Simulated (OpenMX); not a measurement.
Crystal: CaPb.

```
CELL_PARAMETERS angstrom
3.56664 0.00000 0.00000
0.00000 3.56664 0.00000
0.00000 0.00000 4.62751
ATOMIC_POSITIONS crystal
Pb 0.50000 0.50000 0.50000
Ca 0.00000 0.00000 0.00000
```

The cell comes from a database or a generator and needn't be the stable form of this composition.

Base run:

```yaml
Program: OpenMX 3.8.5
Functional: PBE
Potentials_or_basis: OpenMX 2013 PBE set, Pb8.0-s3p2d2f1, Ca9.0-s3p2d1, grid cutoff 500 Ry
k_mesh: 7 × 7 × 5
Occupations: fermi-dirac, width 0.05 eV
Spin: no spin polarisation
```

Its results: band gap on the k mesh none (metal or under the smearing width); pressure 1.1 GPa; largest force 0.003 eV/Å.

The run is repeated on the same cell with these changes: dispersion from none to D3. What comes out?

Band gap on the k mesh none (metal or under the smearing width); pressure -0.2 GPa; largest force 0.003 eV/Å.

Dispersion adds attraction, which lowers the pressure at fixed volume and, as a term added to the energy, leaves the levels alone.

Caveats: the basis of atomic orbitals isn't converged, which shifts pressures, moduli and gaps; pairwise dispersion overbinds metals, which lowers pressure and volume (some runs).

Wall time of the runs with 2 atoms in the input: PBE+D3 single point, 2.5 min; PBE single point, 2.6 min. They ran on one thread of Arm Neoverse V2. This isn't a like-for-like benchmark. The hosts were shared with other jobs.
